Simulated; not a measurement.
# BaNaSbWO6: normal modes, part 2 of 3

Aim: for BaNaSbWO6, relax the cell and compute the harmonic modes.

DFT PBEsol, scalar-relativistic, plane waves, PAW. The steps go on from the part before.

### 4 The relaxation

Input file input.yaml:

```yaml
crystal:
  lattice:
    - [0.0, 4.171774343, 4.171774343]
    - [4.171774343, 0.0, 4.171774343]
    - [4.171774343, 4.171774343, 0.0]
  atoms:
    - { symbol: Na, position: [0.75, 0.75, 0.75] }
    - { symbol: Ba, position: [0.25, 0.25, 0.25] }
    - { symbol: Sb, position: [0.0, 0.0, 0.0] }
    - { symbol: W, position: [0.5, 0.5, 0.5] }
    - { symbol: O, position: [0.7302506398, 0.2697493602, 0.2697493602] }
    - { symbol: O, position: [0.2697493602, 0.7302506398, 0.7302506398] }
    - { symbol: O, position: [0.7302506398, 0.7302506398, 0.2697493602] }
    - { symbol: O, position: [0.2697493602, 0.2697493602, 0.7302506398] }
    - { symbol: O, position: [0.2697493602, 0.7302506398, 0.2697493602] }
    - { symbol: O, position: [0.7302506398, 0.2697493602, 0.7302506398] }
basis:
  ecutwfc: 420
kpoints:
  mp_grid: { grid: [6, 6, 6] }
hamiltonian:
  xc: pbesol
scf:
  occupations: { method: gaussian, width: 0.02 }
output:
  forces: true
  stress: true
  eigenvalues: true
  write_density: true
  write_potential: true
  elf: true
  volumetric_format: npy
relax:
  adjacent_minimum: "off"
  f_tol: 0.005
  max_steps: 80
  cell: { stress_tol: 0.05 }
```

Run with:

```
$ dft run input.yaml --threads 2 --pin off --max-ram 5120MiB --backend cpu --events-out ev --progress --plain --runs-dir out
```

Output:

```text
Warning: RAYON_NUM_THREADS=2 ignored (pool sized by the plan → 2); use --threads N
Engine: dft, aarch64-unknown-linux-gnu
Pseudopotentials: kind: paw
Pseudopotential: Na, paw, valence charge 9, recommended cutoff 420 eV (normal), Na.paw
Pseudopotential: Ba, paw, valence charge 10, recommended cutoff 420 eV (normal), Ba.paw
Pseudopotential: Sb, paw, valence charge 15, recommended cutoff 420 eV (normal), Sb.paw
Pseudopotential: W, paw, valence charge 14, recommended cutoff 420 eV (normal), W.paw
Pseudopotential: O, paw, valence charge 6, recommended cutoff 420 eV (normal), O.paw
Functional definition: PBEsol
  exchange = pbesol_x
  correlation = pbesol_c
Crystal: 10 atoms, lattice volume = 145.209 Å³
Basis set: ecut = 420 eV, 2741 PW (Γ), exchange–correlation on 80×80×80 points (8 copies of the dense FFT grid, shifted against one another)
Bands: 52, of which v1, the nominal top of the filled ones, is band 42 counted from 1 (41 counted from 0)
Symmetry: 24 space group operations
Space group: F-43m (ITA 216), of the structure as read, at distance tolerance 5.3e-5 Å
k-points: 16 of 216 (time reversal used)
Non-local potential: Na, projectors of the file, l = 0: 3, l = 1: 2, l = 2: 1
Non-local potential: Ba, projectors of the file, l = 0: 3, l = 1: 2, l = 2: 2, l = 3: 2
Non-local potential: Sb, projectors of the file, l = 0: 2, l = 1: 2, l = 2: 2, l = 3: 2
Non-local potential: W, projectors of the file, l = 0: 3, l = 1: 2, l = 2: 2, l = 3: 1
Non-local potential: O, projectors of the file, l = 0: 2, l = 1: 2, l = 2: 1
PAW form: soft (Blöchl's): semilocal exchange-correlation on the pseudo side does not see the compensation charge
PAW frozen core: Na, regenerated for the run's functional, and the local potential with it (the file was generated under x = pbe(κ = 0.804, μ = 0.2195149727645171), c = pbe(β = 0.06672455060314922))
PAW frozen core: Ba, regenerated for the run's functional, and the local potential with it (the file was generated under x = pbe(κ = 0.804, μ = 0.2195149727645171), c = pbe(β = 0.06672455060314922))
PAW frozen core: Sb, regenerated for the run's functional, and the local potential with it (the file was generated under x = pbe(κ = 0.804, μ = 0.2195149727645171), c = pbe(β = 0.06672455060314922))
PAW frozen core: W, regenerated for the run's functional, and the local potential with it (the file was generated under x = pbe(κ = 0.804, μ = 0.2195149727645171), c = pbe(β = 0.06672455060314922))
PAW frozen core: O, regenerated for the run's functional, and the local potential with it (the file was generated under x = pbe(κ = 0.804, μ = 0.2195149727645171), c = pbe(β = 0.06672455060314922))
PAW one-centre angular grid: Na, 110 points (default); XC on 64 Gauss nodes
PAW one-centre angular grid: Ba, 194 points (default); XC on 64 Gauss nodes
PAW one-centre angular grid: Sb, 590 points (default); XC on 64 Gauss nodes
PAW one-centre angular grid: W, 590 points (default); XC on 64 Gauss nodes
PAW one-centre angular grid: O, 110 points (default); XC on 64 Gauss nodes
Initial density: superposition of atomic densities (neutral atoms: chi_scale 0, normalization atom), corrected by the library's trained network
Initial wavefunctions: pseudopotential atomic-orbital guess
Functional: x = pbesol(κ = 0.804, μ = 0.12345679012345678), c = pbesol(β = 0.046)
SCF iter   1: F=—  HF=-27373.630760 eV  |F-HF|=—  |Δ(HF+E_count)|=         —  Δρ=1.21e-2  dr2=2.30e-1  ethr=1.77e-3  ⟨swp⟩=7.6  Hψ=3664  notcnv=0  defer=3
preconditioner: auto → Resta (q_TF=auto, 2.490 Å⁻¹)  ε∞=4.3  [insulator: Δε(μ)=0.911 eV  Ē_g=13.429 eV  σ=0.020 eV  W_gap=1.00  n_scr=26 (ndim 8)  ℏωp=24.3 eV  f_vac=0.043  D(μ)=0.00/eV (n_scr^D=0)  ε∞_Penn≈4.3]
SCF iter   2: F=—  HF=-27373.570110 eV  |F-HF|=—  |Δ(HF+E_count)|=   6.06e-2  Δρ=3.10e-3  dr2=1.64e-2  ethr=2.73e-4  ⟨swp⟩=2.9  Hψ=1379  notcnv=0  defer=52
SCF iter   3: F=—  HF=-27373.567412 eV  |F-HF|=—  |Δ(HF+E_count)|=   2.70e-3  Δρ=1.46e-3  dr2=2.59e-3  ethr=1.95e-5  ⟨swp⟩=2.8  Hψ=1553  notcnv=0  defer=52
SCF iter   4: F=—  HF=-27373.567029 eV  |F-HF|=—  |Δ(HF+E_count)|=   3.83e-4  Δρ=6.72e-4  dr2=3.28e-4  ethr=3.08e-6  ⟨swp⟩=2.0  Hψ=1073  notcnv=0  defer=52
SCF iter   5: F=—  HF=-27373.567044 eV  |F-HF|=—  |Δ(HF+E_count)|=   1.48e-5  Δρ=7.57e-5  dr2=8.07e-6  ethr=3.90e-7  ⟨swp⟩=2.0  Hψ=1083  notcnv=0  defer=52
SCF iter   6: F=—  HF=-27373.567079 eV  |F-HF|=—  |Δ(HF+E_count)|=   3.52e-5  Δρ=2.18e-5  dr2=8.92e-7  ethr=9.61e-9  ⟨swp⟩=2.0  Hψ=1390  notcnv=0  defer=52
SCF iter   7: F=-27373.567079 eV  HF=-27373.567079 eV  |F-HF|=3.65e-8  |Δ(HF+E_count)|=   9.43e-8  Δρ=4.49e-6  dr2=7.43e-8  ethr=1.19e-10  ⟨swp⟩=16.7  Hψ=7282  notcnv=0
SCF 1 converged in 7 iterations: F = -27373.567079 eV  dr2 = 7.43e-8
relax step   1: F+E_penalty+E_count = -27373.56707928 eV  Δ(F+E_penalty+E_count) = +0.000e0 eV  max|allowed force component| = 4.526e-2 eV/Å  Δτ_max = 0.0000 Å  P = -0.370 GPa  Ω = 145.209 Å³  (7 SCF iters, dr2 threshold 1.00e-7 eV, accepted)
Crystal: 10 atoms, lattice volume = 144.783 Å³
Initial density: handed on by an earlier stage of this run
Initial wavefunctions: those handed on with the density
iter 1 solved again at ethr=2.67e-7 eV; its pass at ethr=3.10e-3 eV (dr2=2.24e-4 eV) is discarded
SCF iter   1: F=—  HF=-27373.568885 eV  |F-HF|=—  |Δ(HF+E_count)|=         —  Δρ=3.86e-4  dr2=1.75e-4  ethr=2.67e-7  ⟨swp⟩=2.0  Hψ=3690  notcnv=0
preconditioner: auto → Resta (q_TF=auto, 2.492 Å⁻¹)  ε∞=4.2  [insulator: Δε(μ)=0.878 eV  Ē_g=13.512 eV  σ=0.020 eV  W_gap=1.00  n_scr=26 (ndim 8)  ℏωp=24.3 eV  f_vac=0.041  D(μ)=0.00/eV (n_scr^D=0)  ε∞_Penn≈4.2]
SCF iter   2: F=—  HF=-27373.568875 eV  |F-HF|=—  |Δ(HF+E_count)|=   9.43e-6  Δρ=1.46e-4  dr2=2.98e-5  ethr=2.08e-7  ⟨swp⟩=2.0  Hψ=1269  notcnv=0
SCF iter   3: F=—  HF=-27373.568870 eV  |F-HF|=—  |Δ(HF+E_count)|=   5.21e-6  Δρ=7.55e-5  dr2=8.85e-6  ethr=3.54e-8  ⟨swp⟩=2.1  Hψ=1348  notcnv=0
SCF iter   4: F=—  HF=-27373.568869 eV  |F-HF|=—  |Δ(HF+E_count)|=   1.30e-6  Δρ=3.26e-5  dr2=1.90e-6  ethr=1.05e-8  ⟨swp⟩=1.7  Hψ=1068  notcnv=0
SCF iter   5: F=-27373.568868 eV  HF=-27373.568868 eV  |F-HF|=3.76e-8  |Δ(HF+E_count)|=   3.43e-7  Δρ=6.33e-6  dr2=1.44e-7  ethr=4.07e-10  ⟨swp⟩=9.6  Hψ=7029  notcnv=0
SCF 2 converged in 5 iterations: F = -27373.568868 eV  dr2 = 1.44e-7
relax step   2: F+E_penalty+E_count = -27373.56886831 eV  Δ(F+E_penalty+E_count) = -1.789e-3 eV  max|allowed force component| = 4.814e-3 eV/Å  Δτ_max = 0.0002 Å  P = +0.122 GPa  Ω = 144.783 Å³  energy of the carried Pulay correction = +1.431e-3 eV  (5 SCF iters, dr2 threshold 3.42e-7 eV, accepted)
Crystal: 10 atoms, lattice volume = 144.911 Å³
iter 1 solved again at ethr=2.09e-8 eV; its pass at ethr=3.10e-3 eV (dr2=1.76e-5 eV) is discarded
SCF iter   1: F=—  HF=-27373.568470 eV  |F-HF|=—  |Δ(HF+E_count)|=         —  Δρ=9.48e-5  dr2=1.48e-5  ethr=2.09e-8  ⟨swp⟩=2.0  Hψ=3691  notcnv=0
preconditioner: auto → Resta (q_TF=auto, 2.491 Å⁻¹)  ε∞=4.2  [insulator: Δε(μ)=0.879 eV  Ē_g=13.504 eV  σ=0.020 eV  W_gap=1.00  n_scr=26 (ndim 8)  ℏωp=24.3 eV  f_vac=0.041  D(μ)=0.00/eV (n_scr^D=0)  ε∞_Penn≈4.2]
SCF iter   2: F=—  HF=-27373.568494 eV  |F-HF|=—  |Δ(HF+E_count)|=   2.42e-5  Δρ=3.93e-5  dr2=2.09e-6  ethr=1.76e-8  ⟨swp⟩=2.0  Hψ=1162  notcnv=0
SCF iter   3: F=—  HF=-27373.568494 eV  |F-HF|=—  |Δ(HF+E_count)|=   4.34e-7  Δρ=2.05e-5  dr2=5.83e-7  ethr=2.48e-9  ⟨swp⟩=2.0  Hψ=1414  notcnv=0
SCF iter   4: F=—  HF=-27373.568493 eV  |F-HF|=—  |Δ(HF+E_count)|=   1.12e-7  Δρ=8.69e-6  dr2=1.54e-7  ethr=6.94e-10  ⟨swp⟩=2.1  Hψ=1335  notcnv=0
SCF iter   5: F=-27373.568493 eV  HF=-27373.568493 eV  |F-HF|=2.16e-9  |Δ(HF+E_count)|=   3.51e-8  Δρ=2.10e-6  dr2=9.40e-9  ethr=4.44e-11  ⟨swp⟩=7.5  Hψ=6277  notcnv=0
SCF 3 converged in 5 iterations: F = -27373.568493 eV  dr2 = 9.40e-9
relax step   3: F+E_penalty+E_count = -27373.56849346 eV  Δ(F+E_penalty+E_count) = +3.749e-4 eV  max|allowed force component| = 2.465e-3 eV/Å  Δτ_max = 0.0003 Å  P = +0.001 GPa  Ω = 144.911 Å³  energy of the carried Pulay correction = +1.000e-3 eV  (5 SCF iters, dr2 threshold 3.73e-8 eV, accepted)
Initial wavefunctions: pseudopotential atomic-orbital guess (no wavefunctions were taken with the density)
iter 1 solved again at ethr=3.77e-7 eV; its pass at ethr=3.10e-3 eV (dr2=3.16e-4 eV) is discarded
SCF iter   1: F=—  HF=-27373.567292 eV  |F-HF|=—  |Δ(HF+E_count)|=         —  Δρ=1.94e-5  dr2=9.44e-8  ethr=3.77e-7  ⟨swp⟩=3.2  Hψ=6185  notcnv=0
eigensolver tolerance schedule: the retry pair's looser diagonalisation over-reported the residual by 3351.50 of it (diagonalisation noise at 0.69 of the residual, at the tolerance the schedule requests for it); recorded, not acted on — ethr = c·dr2/N_el stays at c = 1.0e-1
preconditioner: auto → Resta (q_TF=auto, 2.491 Å⁻¹)  ε∞=4.2  [insulator: Δε(μ)=0.881 eV  Ē_g=13.505 eV  σ=0.020 eV  W_gap=1.00  n_scr=26 (ndim 8)  ℏωp=24.3 eV  f_vac=0.041  D(μ)=0.00/eV (n_scr^D=0)  ε∞_Penn≈4.2]
SCF iter   2: F=—  HF=-27373.567320 eV  |F-HF|=—  |Δ(HF+E_count)|=   2.78e-5  Δρ=9.31e-6  dr2=2.92e-8  ethr=1.12e-10  ⟨swp⟩=3.3  Hψ=2088  notcnv=0
SCF iter   3: F=—  HF=-27373.567320 eV  |F-HF|=—  |Δ(HF+E_count)|=   2.30e-8  Δρ=4.15e-6  dr2=5.51e-9  ethr=3.48e-11  ⟨swp⟩=2.1  Hψ=1185  notcnv=0
SCF iter   4: F=—  HF=-27373.567320 eV  |F-HF|=—  |Δ(HF+E_count)|=   5.86e-9  Δρ=4.50e-7  dr2=4.48e-10  ethr=6.55e-12  ⟨swp⟩=2.0  Hψ=1406  notcnv=0
SCF iter   5: F=—  HF=-27373.567320 eV  |F-HF|=—  |Δ(HF+E_count)|=  1.82e-11  Δρ=1.85e-7  dr2=1.03e-10  ethr=1.00e-12  ⟨swp⟩=7.4  Hψ=4904  notcnv=0
SCF iter   6: F=-27373.567320 eV  HF=-27373.567320 eV  |F-HF|=7.28e-12  |Δ(HF+E_count)|=  1.09e-11  Δρ=4.72e-8  dr2=4.88e-12  ethr=1.00e-12  ⟨swp⟩=6.0  Hψ=3746  notcnv=0
SCF 4 converged in 6 iterations: F = -27373.567320 eV  dr2 = 4.88e-12
relax step   4: F+E_penalty+E_count = -27373.56731982 eV  Δ(F+E_penalty+E_count) = +1.174e-3 eV  max|allowed force component| = 2.495e-3 eV/Å  Δτ_max = 0.0000 Å  P = -0.011 GPa  Ω = 144.911 Å³  stress off target by 1.10e-2 GPa  SCF on the basis re-selected at this cell (its energy is not comparable with the rows above)  (6 SCF iters)
basis re-selected at this cell: Δ(F+E_penalty+E_count) = +1.174e-3 eV, ΔP = -0.012 GPa vs the last step (what re-selecting the basis moved, of the pressure what is left beyond the Pulay correction that the steps carried, after the strain that the cell walked since its last selection, with what the two solves' SCF thresholds leave and, on support functions, any second-order correction that the steps lacked; it is no measure of the basis error at this ecutwfc). This SCF's stress stands 1.10e-2 GPa from its target on what of the cell is left free (relax.cell.stress_tol is 5.00e-2 GPa) and its largest allowed force component is 2.49e-3 eV/Å (relax.f_tol is 5.00e-3 eV/Å): within both
SCF converged after 6 iterations
Free energy (F): -27373.567320 eV
Harris-Foulkes:  -27373.567320 eV  (|F-HF|=7.28e-12)
Internal energy: -27373.567320 eV  (E = F + TS)
E sigma→0 (E₀):  -27373.567320 eV
Fermi energy:    10.437075 eV
--- Per-component energies (eV) ---
  E_band       = -626.932393
  E_kinetic    = 1992.988673
  E_local      = -6344.447307  (includes V_loc(G=0)·N_el)
  E_nonlocal   = 825.789760
  E_hartree    = 2442.121114
  E_xc         = -1046.539036
  E_vxc        = -1082.954930  (∫ρ·V_xc dr)
  E_paw        = -19238.115361  (= ΣΔE_a)
  E_vpaw       = -902.565339  (= ΣTr[D̂ρ^β])
  E_aug_tail   = 0.014539  (compensation charges beyond the density's cutoff)
  E_ewald      = -6006.351207
  E_core_change = 0.971504  (= ΣΔE_core)
  E_smearing   = -0.000000  (= −TS)
  E_closure    = 0.000000  (closes the sum)
  Σ components = -27373.567320   (vs F -27373.567320, Δ=0.00e0)
--- Forces (eV/Å), atoms counted from 1 ---
  atom   1  Na    -0.00000000     0.00000000    -0.00000000
  atom   2  Ba     0.00000000    -0.00000000     0.00000000
  atom   3  Sb     0.00000000    -0.00000000     0.00000000
  atom   4  W     -0.00000000     0.00000000    -0.00000000
  atom   5  O      0.00249496    -0.00000000    -0.00000000
  atom   6  O     -0.00249496    -0.00000000    -0.00000000
  atom   7  O      0.00000000     0.00000000    -0.00249496
  atom   8  O     -0.00000000    -0.00000000     0.00249496
  atom   9  O     -0.00000000     0.00249496     0.00000000
  atom  10  O      0.00000000    -0.00249496    -0.00000000
  max |Σ_I F_I| component: 4.71e-17 eV/Å
--- Stress (GPa, compression-positive) ---
       -0.011039      -0.000000      -0.000000
       -0.000000      -0.011039       0.000000
       -0.000000      -0.000000      -0.011039
  P = ⅓ Tr σ = -0.0110 GPa (-0.110 kbar)
--- Band table (eV; the first three rows and the last of 16) ---
  k-point 0: bands = ["-66.2621", "-42.1288", "-30.5395", "-30.5395", "-30.5395", "-19.5094", "-19.5094", "-19.4848", "-19.4848", "-19.4848", "-17.2982", "-14.2024", "-14.2024", "-14.2024", "-9.5502", "-8.5178", "-8.5178", "-8.0856", "-8.0856", "-8.0856", "-2.7681", "-2.7681", "-2.7681", "-0.5920", "3.6686", "3.6686", "3.9313", "3.9313", "3.9313", "4.4101", "4.4101", "4.4101", "6.8196", "6.8196", "6.8196", "7.0555", "7.0555", "7.0555", "7.9062", "7.9062", "7.9062", "8.2268", "11.1627", "11.1627", "11.1627", "12.9743", "13.2232", "13.2232", "13.2232", "13.9894", "13.9894", "16.2784"]
  k-point 1: bands = ["-66.2621", "-42.1288", "-30.5396", "-30.5395", "-30.5395", "-19.5094", "-19.5094", "-19.4850", "-19.4848", "-19.4848", "-17.2953", "-14.2029", "-14.2025", "-14.2025", "-9.5042", "-8.5848", "-8.5848", "-8.2061", "-8.0138", "-8.0138", "-2.7348", "-2.7348", "-2.6512", "-0.3837", "3.1837", "3.1837", "3.7429", "4.0889", "4.0889", "4.1818", "4.8491", "4.8491", "6.5406", "6.6522", "6.6522", "6.8667", "7.0632", "7.0632", "7.7793", "7.7793", "7.8459", "8.8041", "11.1419", "11.2576", "11.2576", "13.0501", "13.1868", "13.1868", "13.6615", "14.2340", "14.2340", "15.9973"]
  k-point 2: bands = ["-66.2621", "-42.1288", "-30.5397", "-30.5395", "-30.5395", "-19.5092", "-19.5092", "-19.4851", "-19.4848", "-19.4848", "-17.2896", "-14.2038", "-14.2027", "-14.2027", "-9.3803", "-8.6834", "-8.6834", "-8.4715", "-7.9054", "-7.9054", "-2.6662", "-2.6662", "-2.4080", "0.1076", "2.7397", "2.7397", "3.0728", "4.0359", "4.1164", "4.1164", "5.5283", "5.5283", "5.8325", "6.3884", "6.3884", "6.9837", "7.0468", "7.0468", "7.5008", "7.5008", "7.7038", "9.6041", "11.0175", "11.3623", "11.3623", "13.1282", "13.1282", "13.5043", "14.4275", "14.6985", "14.6985", "15.7780"]
  k-point 15: bands = ["-66.2621", "-42.1288", "-30.5397", "-30.5396", "-30.5396", "-19.5097", "-19.5093", "-19.4854", "-19.4848", "-19.4847", "-17.2828", "-14.2043", "-14.2035", "-14.2031", "-9.2613", "-8.9987", "-8.6029", "-8.1681", "-8.0825", "-8.0444", "-2.4887", "-2.4460", "-2.3591", "-0.3266", "2.8370", "3.5916", "3.9023", "3.9914", "4.2345", "4.5109", "4.7841", "4.9366", "5.7999", "6.1333", "6.3552", "6.4975", "6.5499", "6.6782", "6.9838", "7.2829", "7.7221", "8.4330", "11.1700", "11.7151", "12.0483", "13.3651", "14.2369", "14.3595", "15.1557", "15.2409", "15.4032", "15.9980"]
--- Relaxed structure (3 steps of the walk, 3 accepted, 1 SCFs on fresh bases) ---
  F+E_penalty+E_count = -27373.56731982 eV   max|allowed force component| = 2.495e-3 eV/Å   (the final SCF, on the basis selected at the relaxed cell)
  cell:  # Å, volume = 144.9112 Å³
    - [-1.3630120187995702e-33, 4.168924260097331, 4.168924260097331]
    - [4.168924260097331, -3.6941447238493047e-34, 4.168924260097331]
    - [4.168924260097331, 4.168924260097331, 2.1910099741451035e-33]
  atoms:
    - { symbol: Na, position: [0.7500000000000002, 0.7500000000000002, 0.7500000000000002] }
    - { symbol: Ba, position: [0.25, 0.25, 0.25] }
    - { symbol: Sb, position: [3.2486242164107357e-22, 2.2740369514871456e-21, -3.248624216410717e-22] }
    - { symbol: W, position: [0.5, 0.5, 0.5] }
    - { symbol: O, position: [0.7301913174422914, 0.2698086825577087, 0.2698086825577086] }
    - { symbol: O, position: [0.2698086825577085, 0.7301913174422915, 0.7301913174422916] }
    - { symbol: O, position: [0.7301913174422915, 0.7301913174422915, 0.2698086825577085] }
    - { symbol: O, position: [0.2698086825577087, 0.2698086825577087, 0.7301913174422914] }
    - { symbol: O, position: [0.2698086825577087, 0.7301913174422914, 0.2698086825577086] }
    - { symbol: O, position: [0.7301913174422915, 0.2698086825577085, 0.7301913174422916] }
```

It took 28 s on 2 threads of Arm Neoverse V2, shared host; peak memory 0.49 GiB.

The steps of the relaxation:

| step | E - E(step 1) (eV/cell) | largest force component (eV/Å) | pressure (GPa) | volume (Å³) |
| --- | --- | --- | --- | --- |
| 1 | 0.0000 | 0.0453 | -0.37 | 145.21 |
| 2 | -0.0018 | 0.0048 | 0.12 | 144.78 |
| 3 | -0.0014 | 0.0025 | 0.00 | 144.91 |
| 4 | -0.0002 | 0.0025 | -0.01 | 144.91 |

Step 1 is the start. Step 4 repeats the geometry before it on a plane-wave basis chosen anew for that cell, so its energy need not be comparable with the rows above.

Lengths and angles in the start's conventional setting:

|  | before | after | change |
| --- | --- | --- | --- |
| a (Å) | 8.344 | 8.338 | -0.1 % |
| b (Å) | 8.344 | 8.338 | -0.1 % |
| c (Å) | 8.344 | 8.338 | -0.1 % |
| volume (Å³/atom) | 14.52 | 14.49 | -0.2 % |
| shortest distance (Å) | 1.921 | 1.919 | -0.1 % |
| space group (0.01 Å) | F-43m | F-43m | same |

The run keeps the 24 symmetry operations of the start, so it could not have lowered the symmetry.

The maps below are laid out on this run's own conventional cell (a, b, c = 8.338, 8.338, 8.338 Å).

Density in a lattice plane of the grid's cell (edges 8.34 and 8.34 Å, at 0.000 of the third edge), which holds Sb and W and O.

Ten even steps from '0' (0.02 e/Å³) to '9' (22.98 e/Å³):
```
310000110001210001100001
000000000000000000000000
000000000000000000000000
000000000001210000000000
210000000001210000000001
210000000000000000000001
000000000000000000000000
000000000000000000000000
210001100001310000110001
121012210004940001221012
210001100001310000110001
000000000000000000000000
000000000000000000000000
210000000000000000000001
210000000001210000000001
000000000001210000000000
000000000000000000000000
000000000000000000000000
310000110001210001100001
940001221012121012210004
```
Columns run along the first of these edges and rows up along the second, over one cell in 24 and 20 even steps from the bottom left corner. Atoms in the plane (fractional): Sb at (0.00, 0.00), Sb at (0.50, 0.50), W at (0.00, 0.50), W at (0.50, 0.00), O at (0.27, 0.00), O at (0.77, 0.50), O at (0.23, 0.50), O at (0.73, 0.00), O at (0.00, 0.27), O at (0.50, 0.77), O at (0.00, 0.73), O at (0.50, 0.23).

ELF in the same plane.

Values, 12 rows by 12 columns:
```
0.24 0.33 0.30 0.80 0.65 0.22 0.58 0.22 0.65 0.80 0.30 0.33
0.54 0.30 0.05 0.11 0.06 0.65 0.79 0.65 0.06 0.11 0.04 0.30
0.42 0.80 0.11 0.01 0.11 0.80 0.42 0.80 0.11 0.01 0.11 0.80
0.79 0.65 0.06 0.11 0.05 0.30 0.54 0.29 0.04 0.11 0.06 0.65
0.58 0.22 0.65 0.80 0.30 0.33 0.24 0.33 0.29 0.80 0.65 0.22
0.00 0.58 0.79 0.42 0.54 0.24 0.00 0.24 0.54 0.42 0.79 0.58
0.58 0.22 0.65 0.80 0.30 0.33 0.24 0.33 0.30 0.80 0.65 0.22
0.79 0.65 0.06 0.11 0.04 0.30 0.54 0.30 0.05 0.11 0.06 0.65
0.42 0.80 0.11 0.01 0.11 0.80 0.42 0.80 0.11 0.01 0.11 0.80
0.54 0.29 0.04 0.11 0.06 0.65 0.79 0.65 0.06 0.11 0.05 0.30
0.24 0.33 0.29 0.80 0.65 0.22 0.58 0.22 0.65 0.80 0.30 0.33
0.00 0.24 0.54 0.42 0.79 0.58 0.00 0.58 0.79 0.42 0.54 0.24
```
Columns run along the first of these edges and rows up along the second, over one cell in 12 and 12 even steps from the bottom left corner. Atoms in the plane (fractional): Sb at (0.00, 0.00), Sb at (0.50, 0.50), W at (0.00, 0.50), W at (0.50, 0.00), O at (0.27, 0.00), O at (0.77, 0.50), O at (0.23, 0.50), O at (0.73, 0.00), O at (0.00, 0.27), O at (0.50, 0.77), O at (0.00, 0.73), O at (0.50, 0.23).

Both are smooth fields of the valence electrons: close to the nuclei they are not physical.

Maxima of ELF outside the ion cores: 0.84 beside O, off the lines to its neighbours, 0.6 Å from O.

[end of part 2 of 3]
